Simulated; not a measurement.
# TiRh: response to strain, displacements and fields, part 3 of 3

The task, for TiRh: relax the cell, relax to small forces and stress, compute the phonons at Γ and, if it has a gap, its response to an electric field and compute the elastic constants.

DFT LDA, scalar-relativistic, plane waves, PAW. The steps go on from the part before.

## (7) Elastic constants, atoms relaxed

input.yaml

```yaml
crystal:
  lattice:
    - [2.9018926586, 0.0, 0.0]
    - [0.0, 2.9018926586, 0.0]
    - [0.0, 0.0, 3.345147372]
  atoms:
    - { symbol: Ti, position: [0.5, 0.5, 0.5] }
    - { symbol: Rh, position: [0.0, 0.0, 0.0] }
basis:
  ecutwfc: 420
kpoints:
  mp_grid: { grid: [14, 14, 12] }
hamiltonian:
  xc: lda
scf:
  occupations: { method: fermi_dirac, width: 0.15 }
output:
  forces: true
  stress: true
  eigenvalues: true
elastic:
  mode: relaxed_ion
  amplitude: 0.005
```

Command:

```
dft run input.yaml --threads 1 --pin off --max-ram 2560MiB --backend cpu --events-out ev --progress --plain --runs-dir out
```

Standard output:

```text
Warning: RAYON_NUM_THREADS=1 ignored (pool sized by the plan → 1); use --threads N
band count auto-derived: 21 (N_el = 29.0; filled up to band 15; 19 by the electrons, moments and atoms)
Engine: dft, x86_64-unknown-linux-gnu
Pseudopotentials: kind: paw
Pseudopotential: Ti, paw, valence charge 12, recommended cutoff 420 eV (normal), Ti.paw
Pseudopotential: Rh, paw, valence charge 17, recommended cutoff 420 eV (normal), Rh.paw
Functional definition: SPW92
  exchange = slater_x
  correlation = pw_c
Crystal: 2 atoms, lattice volume = 28.169 Å³
Basis set: ecut = 420 eV, 543 PW (Γ)
Bands: 21, of which v1, the nominal top of the filled ones, is band 15 counted from 1 (14 counted from 0)
Symmetry: 16 space group operations
Space group: P4/mmm (ITA 123), of the structure as read, at distance tolerance 3.0e-5 Å
k-points: 252 of 2352
Non-local potential: Ti, projectors of the file, l = 0: 3, l = 1: 2, l = 2: 3, l = 3: 1
Non-local potential: Rh, projectors of the file, l = 0: 3, l = 1: 2, l = 2: 2, l = 3: 1
PAW form: soft (Blöchl's): semilocal exchange-correlation on the pseudo side does not see the compensation charge
PAW frozen core: Ti, regenerated for the run's functional, and the local potential with it (the file was generated under x = pbe(κ = 0.804, μ = 0.2195149727645171), c = pbe(β = 0.06672455060314922))
PAW frozen core: Rh, regenerated for the run's functional, and the local potential with it (the file was generated under x = pbe(κ = 0.804, μ = 0.2195149727645171), c = pbe(β = 0.06672455060314922))
PAW one-centre angular grid: Ti, 590 points (default); XC on 64 Gauss nodes
PAW one-centre angular grid: Rh, 590 points (default); XC on 64 Gauss nodes
Initial density: superposition of atomic densities (neutral atoms: chi_scale 0, normalization atom), corrected by the library's trained network
Initial wavefunctions: pseudopotential atomic-orbital guess
Functional: x = slater, c = lda
SCF iter   1: F=—  HF=-8730.562035 eV  |F-HF|=—  |Δ(HF+E_count)|=         —  Δρ=1.28e-2  dr2=5.00e-2  ethr=1.77e-3  ⟨swp⟩=4.5  Hψ=20120  notcnv=0
preconditioner: auto → none  [metal: Δε(μ)=0.014 eV  Ē_g=6.857 eV  σ=0.150 eV  W_gap=0.02  n_scr=6 (ndim 8)  ℏωp=25.2 eV  f_vac=0.000  D(μ)=2.15/eV (n_scr^D=26)  sad-step TF]
SCF iter   2: F=—  HF=-8730.558408 eV  |F-HF|=—  |Δ(HF+E_count)|=   3.63e-3  Δρ=7.75e-3  dr2=2.34e-2  ethr=1.73e-4  ⟨swp⟩=1.0  Hψ=7308  notcnv=0
SCF iter   3: F=—  HF=-8730.555647 eV  |F-HF|=—  |Δ(HF+E_count)|=   2.76e-3  Δρ=1.46e-3  dr2=9.84e-4  ethr=8.06e-5  ⟨swp⟩=1.0  Hψ=5292  notcnv=0
SCF iter   4: F=—  HF=-8730.555567 eV  |F-HF|=—  |Δ(HF+E_count)|=   8.00e-5  Δρ=2.64e-4  dr2=1.46e-5  ethr=3.39e-6  ⟨swp⟩=1.2  Hψ=5373  notcnv=0
SCF iter   5: F=—  HF=-8730.555565 eV  |F-HF|=—  |Δ(HF+E_count)|=   1.47e-6  Δρ=5.85e-5  dr2=7.69e-7  ethr=5.03e-8  ⟨swp⟩=2.2  Hψ=7730  notcnv=0
SCF iter   6: F=—  HF=-8730.555565 eV  |F-HF|=—  |Δ(HF+E_count)|=   5.76e-7  Δρ=7.63e-6  dr2=9.12e-9  ethr=2.65e-9  ⟨swp⟩=2.6  Hψ=8336  notcnv=0
SCF iter   7: F=—  HF=-8730.555565 eV  |F-HF|=—  |Δ(HF+E_count)|=  2.89e-10  Δρ=1.46e-6  dr2=1.53e-10  ethr=3.14e-11  ⟨swp⟩=1.5  Hψ=5918  notcnv=0
SCF iter   8: F=—  HF=-8730.555565 eV  |F-HF|=—  |Δ(HF+E_count)|=  7.28e-12  Δρ=2.25e-7  dr2=1.01e-11  ethr=5.28e-13 (applied; sched 1.00e-12)  ⟨swp⟩=2.3  Hψ=8862  notcnv=0
SCF iter   9: F=-8730.555565 eV  HF=-8730.555565 eV  |F-HF|=1.82e-12  |Δ(HF+E_count)|=  1.82e-12  Δρ=3.32e-8  dr2=8.69e-14  ethr=1.00e-12  ⟨swp⟩=3.2  Hψ=20939  notcnv=0
SCF 1 converged in 9 iterations: F = -8730.555565 eV  dr2 = 8.69e-14
Crystal: 2 atoms, lattice volume = 27.888 Å³
Symmetry: 8 space group operations
k-points: 448 of 2352
Initial density: handed on by an earlier stage of this run
Initial wavefunctions: those handed on with the density
iter 1 solved again at ethr=3.25e-5 eV; its pass at ethr=3.10e-3 eV (dr2=9.43e-3 eV) is discarded
[... 1 line left out ...]
preconditioner: auto → none  [metal: Δε(μ)=0.001 eV  Ē_g=6.943 eV  σ=0.150 eV  W_gap=0.00  n_scr=6 (ndim 8)  ℏωp=25.4 eV  f_vac=0.000  D(μ)=2.12/eV (n_scr^D=26)]
[... 8 lines left out ...]
SCF 2 converged in 9 iterations: F = -8730.552740 eV  dr2 = 8.18e-14
Crystal: 2 atoms, lattice volume = 28.451 Å³
Basis set: ecut = 420 eV, 551 PW (Γ)
[... 2 lines left out ...]
preconditioner: auto → none  [metal: Δε(μ)=0.001 eV  Ē_g=6.809 eV  σ=0.150 eV  W_gap=0.00  n_scr=6 (ndim 8)  ℏωp=25.1 eV  f_vac=0.000  D(μ)=2.16/eV (n_scr^D=26)]
[... 6 lines left out ...]
SCF 3 converged in 7 iterations: F = -8730.552910 eV  dr2 = 5.60e-14
Crystal: 2 atoms, lattice volume = 28.310 Å³
[... 1 line left out ...]
preconditioner: auto → none  [metal: Δε(μ)=0.001 eV  Ē_g=6.848 eV  σ=0.150 eV  W_gap=0.00  n_scr=6 (ndim 8)  ℏωp=25.2 eV  f_vac=0.000  D(μ)=2.15/eV (n_scr^D=26)]
[... 4 lines left out ...]
SCF 4 converged in 5 iterations: F = -8730.554891 eV  dr2 = 9.81e-15
Crystal: 2 atoms, lattice volume = 28.029 Å³
[... 1 line left out ...]
preconditioner: auto → none  [metal: Δε(μ)=0.002 eV  Ē_g=6.924 eV  σ=0.150 eV  W_gap=0.00  n_scr=6 (ndim 8)  ℏωp=25.3 eV  f_vac=0.000  D(μ)=2.13/eV (n_scr^D=26)]
[... 3 lines left out ...]
SCF 5 converged in 4 iterations: F = -8730.554873 eV  dr2 = 9.10e-14
[... 2 lines left out ...]
preconditioner: auto → none  [metal: Δε(μ)=0.007 eV  Ē_g=6.952 eV  σ=0.150 eV  W_gap=0.01  n_scr=6 (ndim 8)  ℏωp=25.4 eV  f_vac=0.000  D(μ)=2.14/eV (n_scr^D=26)]
[... 9 lines left out ...]
SCF 6 converged in 10 iterations: F = -8730.552945 eV  dr2 = 1.69e-15
Basis set: ecut = 420 eV, 559 PW (Γ)
[... 2 lines left out ...]
preconditioner: auto → none  [metal: Δε(μ)=0.000 eV  Ē_g=6.805 eV  σ=0.150 eV  W_gap=0.00  n_scr=6 (ndim 8)  ℏωp=25.1 eV  f_vac=0.000  D(μ)=2.15/eV (n_scr^D=26)]
[... 6 lines left out ...]
SCF 7 converged in 7 iterations: F = -8730.553010 eV  dr2 = 2.66e-14
[... 1 line left out ...]
preconditioner: auto → none  [metal: Δε(μ)=0.008 eV  Ē_g=6.845 eV  σ=0.150 eV  W_gap=0.01  n_scr=6 (ndim 8)  ℏωp=25.2 eV  f_vac=0.000  D(μ)=2.15/eV (n_scr^D=26)]
[... 3 lines left out ...]
SCF 8 converged in 4 iterations: F = -8730.554926 eV  dr2 = 1.25e-14
[... 1 line left out ...]
preconditioner: auto → none  [metal: Δε(μ)=0.005 eV  Ē_g=6.927 eV  σ=0.150 eV  W_gap=0.01  n_scr=6 (ndim 8)  ℏωp=25.3 eV  f_vac=0.000  D(μ)=2.14/eV (n_scr^D=26)]
[... 3 lines left out ...]
SCF 9 converged in 4 iterations: F = -8730.554914 eV  dr2 = 1.60e-14
Symmetry: 4 space group operations
k-points: 688 of 2352
[... 2 lines left out ...]
preconditioner: auto → none  [metal: Δε(μ)=0.003 eV  Ē_g=6.886 eV  σ=0.150 eV  W_gap=0.01  n_scr=6 (ndim 8)  ℏωp=25.2 eV  f_vac=0.000  D(μ)=2.14/eV (n_scr^D=26)]
[... 6 lines left out ...]
SCF 10 converged in 7 iterations: F = -8730.555005 eV  dr2 = 4.35e-14
[... 8 lines left out ...]
SCF 11 converged in 7 iterations: F = -8730.555005 eV  dr2 = 4.39e-15
[... 1 line left out ...]
preconditioner: auto → none  [metal: Δε(μ)=0.004 eV  Ē_g=6.886 eV  σ=0.150 eV  W_gap=0.01  n_scr=6 (ndim 8)  ℏωp=25.2 eV  f_vac=0.000  D(μ)=2.14/eV (n_scr^D=26)]
[... 2 lines left out ...]
SCF 12 converged in 3 iterations: F = -8730.555427 eV  dr2 = 8.26e-14
[... 3 lines left out ...]
SCF 13 converged in 3 iterations: F = -8730.555427 eV  dr2 = 8.66e-14
k-points: 399 of 2352
[... 8 lines left out ...]
SCF 14 converged in 7 iterations: F = -8730.555111 eV  dr2 = 2.18e-14
[... 4 lines left out ...]
SCF iter   4: F=—  HF=-8730.555111 eV  |F-HF|=—  |Δ(HF+E_count)|=   3.21e-9  Δρ=7.71e-7  dr2=1.72e-10  ethr=7.48e-12  ⟨swp⟩=2.3  Hψ=13440  notcnv=0
SCF iter   5: F=—  HF=-8730.555111 eV  |F-HF|=—  |Δ(HF+E_count)|=  1.82e-12  Δρ=1.84e-7  dr2=5.24e-12  ethr=5.92e-13 (applied; sched 1.00e-12)  ⟨swp⟩=1.0  Hψ=8380  notcnv=0
SCF iter   6: F=—  HF=-8730.555111 eV  |F-HF|=—  |Δ(HF+E_count)|=  3.64e-12  Δρ=5.18e-8  dr2=1.59e-13  ethr=1.81e-14 (applied; sched 1.00e-12)  ⟨swp⟩=1.3  Hψ=8751  notcnv=0
SCF iter   7: F=-8730.555111 eV  HF=-8730.555111 eV  |F-HF|=0.00e0  |Δ(HF+E_count)|=  3.64e-12  Δρ=1.07e-8  dr2=2.56e-15  ethr=1.00e-12  ⟨swp⟩=3.8  Hψ=23021  notcnv=0
SCF 15 converged in 7 iterations: F = -8730.555111 eV  dr2 = 2.56e-15
SCF iter   1: F=—  HF=-8730.555455 eV  |F-HF|=—  |Δ(HF+E_count)|=         —  Δρ=8.60e-6  dr2=4.36e-10  ethr=1.00e-12  ⟨swp⟩=8.5  Hψ=54404  notcnv=0
preconditioner: auto → none  [metal: Δε(μ)=0.002 eV  Ē_g=6.886 eV  σ=0.150 eV  W_gap=0.00  n_scr=6 (ndim 8)  ℏωp=25.2 eV  f_vac=0.000  D(μ)=2.14/eV (n_scr^D=26)]
SCF iter   2: F=—  HF=-8730.555455 eV  |F-HF|=—  |Δ(HF+E_count)|=   7.13e-9  Δρ=4.30e-6  dr2=1.09e-10  ethr=1.00e-12  ⟨swp⟩=1.0  Hψ=11575  notcnv=0
SCF iter   3: F=-8730.555455 eV  HF=-8730.555455 eV  |F-HF|=1.82e-12  |Δ(HF+E_count)|=   2.38e-9  Δρ=1.73e-8  dr2=2.78e-14  ethr=1.00e-12  ⟨swp⟩=3.1  Hψ=30421  notcnv=0
SCF 16 converged in 3 iterations: F = -8730.555455 eV  dr2 = 2.78e-14
SCF iter   1: F=—  HF=-8730.555455 eV  |F-HF|=—  |Δ(HF+E_count)|=         —  Δρ=8.61e-6  dr2=4.36e-10  ethr=1.00e-12  ⟨swp⟩=9.0  Hψ=56909  notcnv=0
SCF iter   2: F=—  HF=-8730.555455 eV  |F-HF|=—  |Δ(HF+E_count)|=   7.13e-9  Δρ=4.30e-6  dr2=1.09e-10  ethr=1.00e-12  ⟨swp⟩=1.0  Hψ=11577  notcnv=0
SCF iter   3: F=-8730.555455 eV  HF=-8730.555455 eV  |F-HF|=0.00e0  |Δ(HF+E_count)|=   2.38e-9  Δρ=1.67e-8  dr2=2.66e-14  ethr=1.00e-12  ⟨swp⟩=3.0  Hψ=30255  notcnv=0
SCF 17 converged in 3 iterations: F = -8730.555455 eV  dr2 = 2.66e-14
SCF converged after 9 iterations
Free energy (F): -8730.555565 eV
Harris-Foulkes:  -8730.555565 eV  (|F-HF|=1.82e-12)
Internal energy: -8730.398781 eV  (E = F + TS)
E sigma→0 (E₀):  -8730.477173 eV
Entropy (-TS):   -0.156783 eV (-78.392 meV/atom)
Fermi energy:    19.406214 eV
--- Per-component energies (eV) ---
  E_band       = -229.143418
  E_kinetic    = 849.796974
  E_local      = -2379.502670  (includes V_loc(G=0)·N_el)
  E_nonlocal   = 371.470228
  E_hartree    = 888.671234
  E_xc         = -319.384453
  E_vxc        = -402.562276  (∫ρ·V_xc dr)
  E_paw        = -4462.780450  (= ΣΔE_a)
  E_vpaw       = -445.688980  (= ΣTr[D̂ρ^β])
  E_aug_tail   = 0.000829  (compensation charges beyond the density's cutoff)
  E_ewald      = -3679.618908
  E_core_change = 0.948433  (= ΣΔE_core)
  E_smearing   = -0.156783  (= −TS)
  E_closure    = -0.000000  (closes the sum)
  Σ components = -8730.555565   (vs F -8730.555565, Δ=0.00e0)
--- Forces (eV/Å), atoms counted from 1 ---
  atom   1  Ti     0.00000000    -0.00000000    -0.00000000
  atom   2  Rh    -0.00000000     0.00000000     0.00000000
  max |Σ_I F_I| component: 3.49e-29 eV/Å
--- Stress (GPa, compression-positive) ---
       -0.001261      -0.000000       0.000000
       -0.000000      -0.001261      -0.000000
        0.000000      -0.000000       0.003470
  P = ⅓ Tr σ = 0.0003 GPa (0.003 kbar)
--- Band table (eV; the first three rows and the last of 252) ---
  k-point 0: bands = ["-59.3339", "-37.2371", "-27.3024", "-27.2197", "-27.2197", "-13.7580", "-13.6054", "-13.6054", "11.8165", "13.8519", "14.0280", "16.8755", "16.8755", "17.7789", "19.6813", "20.8420", "22.2476", "22.3919", "22.3919", "25.8418", "30.0860"]
  k-point 1: bands = ["-59.3337", "-37.2370", "-27.3038", "-27.2193", "-27.2193", "-13.7669", "-13.6059", "-13.6059", "11.9350", "13.9260", "14.0748", "16.8901", "16.8901", "17.8023", "19.5838", "20.8107", "22.2080", "22.2289", "22.2289", "25.4152", "30.3856"]
  k-point 2: bands = ["-59.3333", "-37.2368", "-27.3077", "-27.2184", "-27.2184", "-13.7912", "-13.6071", "-13.6071", "12.2785", "14.1379", "14.2101", "16.9330", "16.9330", "17.8683", "19.3127", "20.6980", "21.8179", "21.8179", "22.0978", "24.3908", "31.2052"]
  k-point 251: bands = ["-59.3030", "-37.1410", "-27.3812", "-27.3812", "-27.2988", "-13.9531", "-13.9531", "-13.8013", "14.9079", "15.4579", "15.4579", "17.2093", "17.8592", "17.8592", "18.3582", "19.2167", "21.8179", "22.6486", "28.5280", "29.0236", "29.0236"]
--- Elastic constants: 4 strain directions × 4 members + reference (group order 16) ---
  dense FFT box of the reference and of every strained cell: 20×20×24
  strains applied: 11, 33, 23, 12; error gains: componentwise 1.00 (the most a stress slope's error grows in a printed constant), spectral 1.41 (1 for all six strains in a standard setting)
  C = ∂σ_k/∂η_j (tension-positive GPa; Voigt order 11 22 33 23 13 12):
       312.223    153.163    194.079     -0.000      0.000     -0.000
       153.163    312.223    194.079     -0.000      0.000     -0.000
       194.123    194.123    294.683      0.000      0.000     -0.000
        -0.000      0.000      0.000     63.983      0.000      0.000
        -0.000      0.000     -0.000      0.000     63.983      0.000
        -0.000      0.000     -0.000      0.000      0.000     52.280
  reference stress σ⁰ (GPa):      0.001      0.001     -0.003      0.000     -0.000      0.000
  C* (energy form; C + prestress term) asymmetry max|C*_kj − C*_jk| = 3.861e-2 GPa — a small one proves nothing (zero by symmetry where the batch's group is 432, −43m or m−3m); a large one is finite-difference/SCF noise where every solve meets its electron count
  moduli (Voigt/Reuss/Hill, GPa): K = 222.43/221.99/222.21   G = 61.23/59.13/60.18   E = 165.60   ν = 0.376
  mechanically stable: yes (min eigenvalue of sym C = 52.28 GPa)
  strain η (Voigt 11):  stress-route row diagonal C_11 = 312.22 GPa, energy-path curvature d²(F+E_count+ΔE)/dδ²/Ω₀ = 312.23 GPa
    cells at ±δ against ±2δ: C31 194.19 and 194.38 GPa, apart by 0.06 % of the column's largest entry
         δ    σ_11 (GPa)             F (eV)   n_scf  n_hpsi   n_pw
    -1.000e-2      -3.2742       -8730.5527404       9  168362    566   relax 0 steps, max|allowed force component| 0.00e0 eV/Å
    -5.000e-3      -1.5980       -8730.5548732       4  131597    566   relax 0 steps, max|allowed force component| 5.92e-30 eV/Å
     5.000e-3       1.5246       -8730.5548914       5  131566    570   relax 0 steps, max|allowed force component| 1.47e-28 eV/Å
     1.000e-2       2.9727       -8730.5529104       7  146051    572   relax 0 steps, max|allowed force component| 6.11e-30 eV/Å
  strain η (Voigt 33):  stress-route row diagonal C_33 = 294.68 GPa, energy-path curvature d²(F+E_count+ΔE)/dδ²/Ω₀ = 294.69 GPa
    cells at ±δ against ±2δ: C23 194.14 and 194.32 GPa, apart by 0.06 % of the column's largest entry
         δ    σ_33 (GPa)             F (eV)   n_scf  n_hpsi   n_pw
    -1.000e-2      -2.9993       -8730.5529450      10  100521    558   relax 0 steps, max|allowed force component| 3.16e-30 eV/Å
    -5.000e-3      -1.4895       -8730.5549139       4   74127    566   relax 0 steps, max|allowed force component| 5.36e-29 eV/Å
     5.000e-3       1.4570       -8730.5549256       4   73666    566   relax 0 steps, max|allowed force component| 1.88e-28 eV/Å
     1.000e-2       2.8919       -8730.5530102       7   79655    568   relax 0 steps, max|allowed force component| 1.76e-28 eV/Å
  strain η (Voigt 23):  stress-route row diagonal C_44 = 63.98 GPa, energy-path curvature d²(F+E_count+ΔE)/dδ²/Ω₀ = 63.96 GPa
    cells at ±δ against ±2δ: C44 63.99 and 64.03 GPa, apart by 0.05 % of the column's largest entry
         δ    σ_23 (GPa)             F (eV)   n_scf  n_hpsi   n_pw
    -1.000e-2      -0.6403       -8730.5550045       7  233955    566   relax 0 steps, max|allowed force component| 6.78e-29 eV/Å
    -5.000e-3      -0.3200       -8730.5554270       3  181658    566   relax 0 steps, max|allowed force component| 8.84e-29 eV/Å
     5.000e-3       0.3200       -8730.5554270       3  178497    566   relax 0 steps, max|allowed force component| 6.78e-29 eV/Å
     1.000e-2       0.6403       -8730.5550045       7  203777    566   relax 0 steps, max|allowed force component| 6.78e-29 eV/Å
  strain η (Voigt 12):  stress-route row diagonal C_66 = 52.28 GPa, energy-path curvature d²(F+E_count+ΔE)/dδ²/Ω₀ = 52.26 GPa
    cells at ±δ against ±2δ: C66 52.28 and 52.28 GPa, apart by 0.00 % of the column's largest entry
         δ    σ_12 (GPa)             F (eV)   n_scf  n_hpsi   n_pw
    -1.000e-2      -0.5228       -8730.5551108       7  136813    566   relax 0 steps, max|allowed force component| 1.54e-28 eV/Å
    -5.000e-3      -0.2614       -8730.5554547       3  104755    566   relax 0 steps, max|allowed force component| 7.57e-29 eV/Å
     5.000e-3       0.2614       -8730.5554547       3  102462    566   relax 0 steps, max|allowed force component| 1.70e-29 eV/Å
     1.000e-2       0.5228       -8730.5551108       7  117915    566   relax 0 steps, max|allowed force component| 1.84e-28 eV/Å
```

Wall time 2.7 min (1 thread of AMD EPYC 7R13 (Zen 3), shared host); peak memory 0.77 GiB.

Derived from the tensor and the density, 8.888 g/cm³, with v_l = √((B+4G/3)/ρ), v_t = √(G/ρ), v_m = [(2/v_t³+1/v_l³)/3]^(−1/3) and Θ = (ħ/k_B)·v_m·(6π²n/V)^(1/3):

| quantity | value |
| --- | --- |
| bulk modulus B | 222.2 GPa |
| shear modulus G | 60.2 GPa |
| B/G | 3.69 |
| universal anisotropy index | 0.18 |
| sound speeds v_l, v_t | 5834, 2602 m/s |
| Debye temperature Θ | 362 K |

Young's modulus by Cartesian direction:

```csv
direction,E (GPa)
"(1, 0, 0)",181
"(0, 1, 0)",181
"(0, 0, 1)",133
"(1, 1, 0)",140
"(1, 0, 1)",179
"(0, 1, 1)",179
"(1, 1, 1)",164
```

## (8) Outcome

The summary covers parts 1 to 3. Changes of volume or cell count from the first structure of part 1.

```
                                                               quantity                                                                      value
                                                           relaxed cell  a = 2.902 Å, b = 2.902 Å, c = 3.345 Å, α = 90.00°, β = 90.00°, γ = 90.00°
                                                   space group (0.01 Å)                                                           P4/mmm (No. 123)
                                                                 volume                                                              14.08 Å³/atom
formation energy (elements from runs with the same settings, not shown)                                                              -0.76 eV/atom
                                                     optical modes at Γ                                                            188 to 203 cm⁻¹
                                            C11, C12, C44 (relaxed-ion)                                                           312, 153, 64 GPa
                                            C33, C13, C66 (relaxed-ion)                                                           295, 194, 52 GPa
                                           B, G, E (Hill) (relaxed-ion)                                                           222, 60, 166 GPa
                                            Poisson ratio (relaxed-ion)                                                                       0.38
                                                      Debye temperature                                                                      362 K
```

The relaxed volume is 5.8 % smaller than at the start. The shape changed too: the edges of the input's cell moved by -2.9, -2.9, -0.1 %. All optical modes at Γ are real, so no distortion that keeps the cell lowers the energy to second order; that says nothing of other wave vectors. It is stable against strain: the least eigenvalue of C is 52 GPa. By Pugh's rule of thumb B/G = 3.69 (over 1.75) points to a ductile solid; Young's modulus ranges from about 133 to 188 GPa with direction. For a metal these values are sensitive to the k mesh.
